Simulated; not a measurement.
# SnS: stress in a strained cell

Aim: deform SnS (equal xy, yz and zx engineering shear strains of +1 %) and compute stress, forces and field gradients with LAPW, PAW and all-electron datasets made for the crystal.

Computed with an electronic-structure code (DFT PBEsol, scalar-relativistic, unless a step's input says otherwise).

## 1. The system as given

The structure is cubic, space group Fm-3m (No. 225). Conventional cell: a = 5.800 Å, b = 5.800 Å, c = 5.800 Å, α = 90.00°, β = 90.00°, γ = 90.00°. Sn (site symmetry m-3m) is surrounded by 6 S at 2.90 Å. S (site symmetry m-3m) is surrounded by 6 Sn at 2.90 Å.

Structure file:

```xyz
2
Lattice="0.0000 2.9000 2.9000 2.9000 0.0000 2.9000 2.9000 2.9000 0.0000" Properties=species:S:1:pos:R:3 pbc="T T T"
Sn    2.9000    2.9000    2.9000
S     0.0000    0.0000    0.0000
```

Atoms are numbered in the order of the input: Sn1, S2.

## 2. After the deformation

Space group Fm-3m before, R-3m after.

## 3. All-electron LAPW

input.yaml

```yaml
crystal:
  lattice:
    - [0.029, 2.9145, 2.9145]
    - [2.9145, 0.029, 2.9145]
    - [2.9145, 2.9145, 0.029]
  atoms:
    - { symbol: Sn, position: [0.5, 0.5, 0.5] }
    - { symbol: S, position: [0.0, 0.0, 0.0] }
kpoints:
  mp_grid: { grid: [9, 9, 9] }
  band_path:
    path:
      - [0.0, 0.0, 0.0]
      - [0.5, 0.5, 0.5]
      - [0.247543133, 0.5, 0.752456867]
      - [-0.247543133, 0.247543133, 0.5]
      - [0.0, 0.0, 0.5]
      - [0.0, 0.0, 0.0]
      - [-0.3737715665, 0.0, 0.3737715665]
      - [0.0, 0.3737715665, 0.6262284335]
      - [0.0, 0.5, 0.5]
    npoints: 5
scf:
  occupations: { method: fermi_dirac, width: 0.03 }
hamiltonian:
  xc: pbesol
  pseudopotentials: { kind: all_electron, lapw: { basis_error: 0.0005 } }
output:
  forces: true
  stress: true
  eigenvalues: true
```

Launch:

```sh
dft run input.yaml --threads 1 --pin off --max-ram 3072MiB --backend cpu --events-out ev --progress --plain --runs-dir out
```

Standard output, shortened:

```text
LAPW: plane waves up to 7.178 Å⁻¹, error target 5.0e-4 eV per atom; small_component_spin mean_spin; S in spheres of 1.295 Å, 14 of its electrons in bands, Dirac shells []; Sn in spheres of 1.605 Å, 22 of its electrons in bands, Dirac shells []
[...]
Pseudopotentials: kind: all_electron
Pseudopotential: Sn, LAPW, valence charge 22, Koelling and Harmon's equation, gaussian nucleus
Pseudopotential: S, LAPW, valence charge 14, Koelling and Harmon's equation, gaussian nucleus
Functional definition: PBEsol
[...]
Crystal: 2 atoms, lattice volume = 48.774 Å³
Basis set: ecut = 196.3151606542871 eV, 313 PW (Γ), exchange–correlation at level 2
Bands: 22, of which v1, the nominal top of the filled ones, is band 18 counted from 1 (17 counted from 0)
Symmetry: 12 space group operations
Space group: R-3m (ITA 166), of the structure as read, at distance tolerance 3.7e-5 Å
k-points: 85 of 729
[...]
SCF iter   1: F=—  HF=-178861.724238 eV  |F-HF|=—  |Δ(HF+E_count)|=         —  Δρ=2.85e-2  dr2=8.53e-1  ethr=2.37e-3  ⟨swp⟩=2.0  Hψ=12276  notcnv=0
[...]
SCF iter   7: F=-178861.424253 eV  HF=-178861.424253 eV  |F-HF|=4.34e-9  |Δ(HF+E_count)|=   1.82e-8  Δρ=3.53e-6  dr2=6.04e-9  ethr=1.77e-9  ⟨swp⟩=2.0  Hψ=5611  notcnv=0
[...]
NSCF: frozen V_eff on 41 k-points
SCF converged after 7 iterations
Free energy (F): -178861.424253 eV
[...]
E sigma→0 (E₀):  -178861.424253 eV
Entropy (-TS):   -0.000001 eV (-0.001 meV/atom)
Fermi energy:    10.724633 eV
[...]
--- Forces (eV/Å), atoms counted from 1 ---
  atom   1  Sn     0.00000000     0.00000000    -0.00000000
  atom   2  S     -0.00000000    -0.00000000    -0.00000000
[...]
--- Stress (GPa, compression-positive) ---
       -1.685445      -0.207181      -0.207181
       -0.207181      -1.685445      -0.207181
       -0.207181      -0.207181      -1.685445
  P = ⅓ Tr σ = -1.6854 GPa (-16.854 kbar)
--- Band table (eV; the first three rows and the last of 85) ---
  k-point 0: bands = ["-194.9149", "-139.9776", "-139.9752", "-139.9752", "-118.8732", "-74.7093", "-74.7093", "-74.7079", "-11.0300", "-11.0300", "-11.0292", "-11.0231", "-11.0231", "-3.4841", "5.6690", "7.8587", "7.9791", "7.9791", "15.3030", "15.3030", "15.3144", "16.2412"]
[...]
```

It took 18 s on 1 thread of Arm Neoverse V1, shared host; peak memory 0.39 GiB.

In short: pressure -1.69 GPa; gap 0.28 eV, indirect from T to H0–L.

## 4. PAW with frozen cores

input.yaml

```yaml
crystal:
  lattice:
    - [0.029, 2.9145, 2.9145]
    - [2.9145, 0.029, 2.9145]
    - [2.9145, 2.9145, 0.029]
  atoms:
    - { symbol: Sn, position: [0.5, 0.5, 0.5] }
    - { symbol: S, position: [0.0, 0.0, 0.0] }
kpoints:
  mp_grid: { grid: [9, 9, 9] }
scf:
  occupations: { method: fermi_dirac, width: 0.03 }
hamiltonian:
  xc: pbesol
  pseudopotentials: { kind: paw }
output:
  forces: true
  stress: true
  eigenvalues: true
  efg: { contact_densities: true }
  write_density: true
  write_potential: true
  elf: true
  volumetric_format: npy
```

Launch:

```sh
dft run input.yaml --threads 1 --pin off --max-ram 3072MiB --backend cpu --events-out ev --progress --plain --runs-dir out
```

Standard output, shortened:

```text
Sn: output.efg is read without spin–orbit coupling, which moves field gradients at and beside such atoms by some per cent and up to a factor of two; PAW files take it under magnetization.noncollinear and magnetization.spin_orbit
[...]
Pseudopotentials: kind: paw
Pseudopotential: Sn, paw, valence charge 14, recommended cutoff 420 eV (normal)
Pseudopotential: S, paw, valence charge 6, recommended cutoff 420 eV (normal)
[... 1 set-up line as earlier in the session ...]
[...]
Crystal: 2 atoms, lattice volume = 48.774 Å³
Basis set: ecut = 420 eV, 941 PW (Γ), exchange–correlation on 60×60×60 points (8 copies of the dense FFT grid, shifted against one another)
Bands: 14, of which v1, the nominal top of the filled ones, is band 10 counted from 1 (9 counted from 0)
[... 2 set-up lines as earlier in the session ...]
k-points: 85 of 729
[...]
--- Forces (eV/Å), atoms counted from 1 ---
  atom   1  Sn    -0.00000000    -0.00000000     0.00000000
  atom   2  S     -0.00000000     0.00000000    -0.00000000
[...]
--- Stress (GPa, compression-positive) ---
       -1.692045      -0.207456      -0.207456
       -0.207456      -1.692045      -0.207456
       -0.207456      -0.207456      -1.692045
  P = ⅓ Tr σ = -1.6920 GPa (-16.920 kbar)
--- PAW observables at the nuclei: V_zz in 10²¹ V/m², potentials from the cell's mean, atoms counted from 1 ---
  atom   1  Sn V_zz =    -0.067048   η = 0.0000   by run symmetry: allowed
            electrostatic potential = -8171.101340 V   contact ρ = 1234705.954798 e/Å³
  atom   2  S  V_zz =    +0.269485   η = 0.0000   by run symmetry: allowed
            electrostatic potential = -1634.917419 V   contact ρ = 19705.121460 e/Å³
--- Band table (eV; the first three rows and the last of 85) ---
  k-point 0: bands = ["-13.0140", "-13.0140", "-13.0130", "-13.0069", "-13.0069", "-5.4672", "3.6853", "5.8762", "5.9967", "5.9967", "13.3197", "13.3197", "13.3313", "14.2584"]
[...]
```

Run time: 5.7 s. Hardware: 1 thread of Arm Neoverse V1, shared host; peak memory 0.4 GiB.

Result: pressure -1.69 GPa; gap on the k mesh 0.59 eV (an odd mesh misses the zone boundary); Vzz Sn1 -0.07 (η = 0.00), S2 0.27 (η = 0.00) (10²¹ V/m²).

The fields are shown in the conventional cell of this run's space group, carried over from its grid by interpolation.

Density in a lattice plane of the grid's cell (edges 4.08 and 10.15 Å, at 0.000 of the third edge), which holds Sn and S.

Values in e/Å³, 12 rows by 6 columns:
```
 0.76  0.42  0.14  0.11  0.14  0.42
 0.07  0.08  0.15  0.25  0.15  0.08
 0.02  0.04  0.14  0.24  0.14  0.04
 0.06  0.08  0.18  0.30  0.18  0.08
 1.09  0.39  0.14  0.13  0.14  0.39
14.98  2.48  0.16  0.06  0.16  2.48
 1.09  0.39  0.14  0.13  0.14  0.39
 0.06  0.08  0.18  0.30  0.18  0.08
 0.02  0.04  0.14  0.24  0.14  0.04
 0.07  0.08  0.15  0.25  0.15  0.08
 0.76  0.42  0.14  0.11  0.14  0.42
-0.02  1.01  0.18  0.06  0.18  1.01
```
Columns run along the first of these edges and rows up along the second, over one cell in 6 and 12 even steps from the bottom left corner. Atoms in the plane (fractional): Sn at (0.00, 0.50), S at (0.00, 0.00).

ELF in the same plane.

Ten even steps from '0' (0.01) to '9' (0.85):
```
7996111699
9862232268
3212333212
0012333210
0002343200
0014676410
2114787411
4332464233
1243111342
0043101340
1243111342
4332464233
2114787411
0014676410
0002343200
0012333210
3212333212
9862232268
7996111699
0597202795
```
Columns run along the first of these edges and rows up along the second, over one cell in 10 and 20 even steps from the bottom left corner. Atoms in the plane (fractional): Sn at (0.00, 0.50), S at (0.00, 0.00).

Both are smooth fields of the valence electrons: close to the nuclei they are not physical.

Outside the cores ELF peaks at 0.86 in the shell around S, 0.8 Å from S.

## 5. All-electron PAW on datasets made for the crystal

Edit input.yaml of step 4 so:

```diff
@@ -14,3 +14,3 @@
   xc: pbesol
-  pseudopotentials: { kind: paw }
+  pseudopotentials: { kind: all_electron, datasets: crystal }
 output:
@@ -20,5 +20 @@
   efg: { contact_densities: true }
-  write_density: true
-  write_potential: true
-  elf: true
-  volumetric_format: npy
```

Launch:

```sh
dft run input.yaml --threads 1 --pin off --max-ram 3072MiB --backend cpu --events-out ev --progress --plain --runs-dir out
```

Standard output, shortened:

```text
[...]
Sn: output.efg is read without spin–orbit coupling, which moves field gradients at and beside such atoms by some per cent and up to a factor of two; PAW files take it under magnetization.noncollinear and magnetization.spin_orbit
[...]
[... 1 set-up line as earlier in the session ...]
Pseudopotential: Sn, paw, valence charge 14, recommended cutoff 260 eV (normal), Koelling and Harmon's equation, gaussian nucleus
Pseudopotential: S, paw, valence charge 6, recommended cutoff 260 eV (normal), Koelling and Harmon's equation, gaussian nucleus
[... 1 set-up line as earlier in the session ...]
[...]
Crystal: 2 atoms, lattice volume = 48.774 Å³
Basis set: ecut = 260 eV, 465 PW (Γ), exchange–correlation on 48×48×48 points (8 copies of the dense FFT grid, shifted against one another)
Bands: 14, of which v1, the nominal top of the filled ones, is band 10 counted from 1 (9 counted from 0)
[... 1 set-up line as earlier in the session ...]
[...]
--- Forces (eV/Å), atoms counted from 1 ---
  atom   1  Sn     0.00000000     0.00000000     0.00000000
  atom   2  S     -0.00000000     0.00000000     0.00000000
[...]
--- Stress (GPa, compression-positive) ---
       -1.685543      -0.207212      -0.207212
       -0.207212      -1.685543      -0.207212
       -0.207212      -0.207212      -1.685543
  P = ⅓ Tr σ = -1.6855 GPa (-16.855 kbar)
--- PAW observables at the nuclei: V_zz in 10²¹ V/m², potentials from the cell's mean, atoms counted from 1 ---
  atom   1  Sn V_zz =    -0.077214   η = 0.0000   by run symmetry: allowed
            electrostatic potential = -8169.155672 V   contact ρ = 1234605.712080 e/Å³
  atom   2  S  V_zz =    +0.268894   η = 0.0000   by run symmetry: allowed
            electrostatic potential = -1633.491376 V   contact ρ = 19723.064275 e/Å³
--- Band table (eV; the first three rows and the last of 85) ---
  k-point 0: bands = ["-11.0299", "-11.0299", "-11.0291", "-11.0232", "-11.0232", "-3.4840", "5.6691", "7.8587", "7.9791", "7.9791", "15.3030", "15.3030"]
[...]
```

Wall time 8 s (1 thread of Arm Neoverse V1, shared host); peak memory 0.46 GiB.

Result: pressure -1.69 GPa; gap on the k mesh 0.59 eV (an odd mesh misses the zone boundary); Vzz Sn1 -0.08 (η = 0.00), S2 0.27 (η = 0.00) (10²¹ V/m²).

## 6. Side by side

Stress (GPa, compression positive):

```csv
method,xx,yy,zz,yz,xz,xy
LAPW,-1.69,-1.69,-1.69,-0.21,-0.21,-0.21
PAW,-1.69,-1.69,-1.69,-0.21,-0.21,-0.21
crystal datasets,-1.69,-1.69,-1.69,-0.21,-0.21,-0.21
```

```
          method  pressure (GPa)  gap on the k mesh (eV)  Vzz Sn1 (10²¹ V/m²)  Vzz S2 (10²¹ V/m²)  SCF cycles, all passes
            LAPW           -1.69                    0.59                    –                   –                       7
             PAW           -1.69                    0.59                -0.07                0.27                       6
crystal datasets           -1.69                    0.59                -0.08                0.27                       8
```

## 7. What came out

| quantity | value |
| --- | --- |
| pressure | LAPW -1.69, PAW -1.69, crystal datasets -1.69 GPa |
| largest shear or deviatoric stress (LAPW) | 0.21 GPa |

The largest part of the stress beyond the pressure is 0.21 GPa in size; the atoms are carried along and not relaxed. No run of the undeformed cell stands beside it, so the pressure holds what the given cell had before the change. PAW: stress within 0.01 GPa of LAPW. Crystal datasets: stress within 0.01 GPa of LAPW.
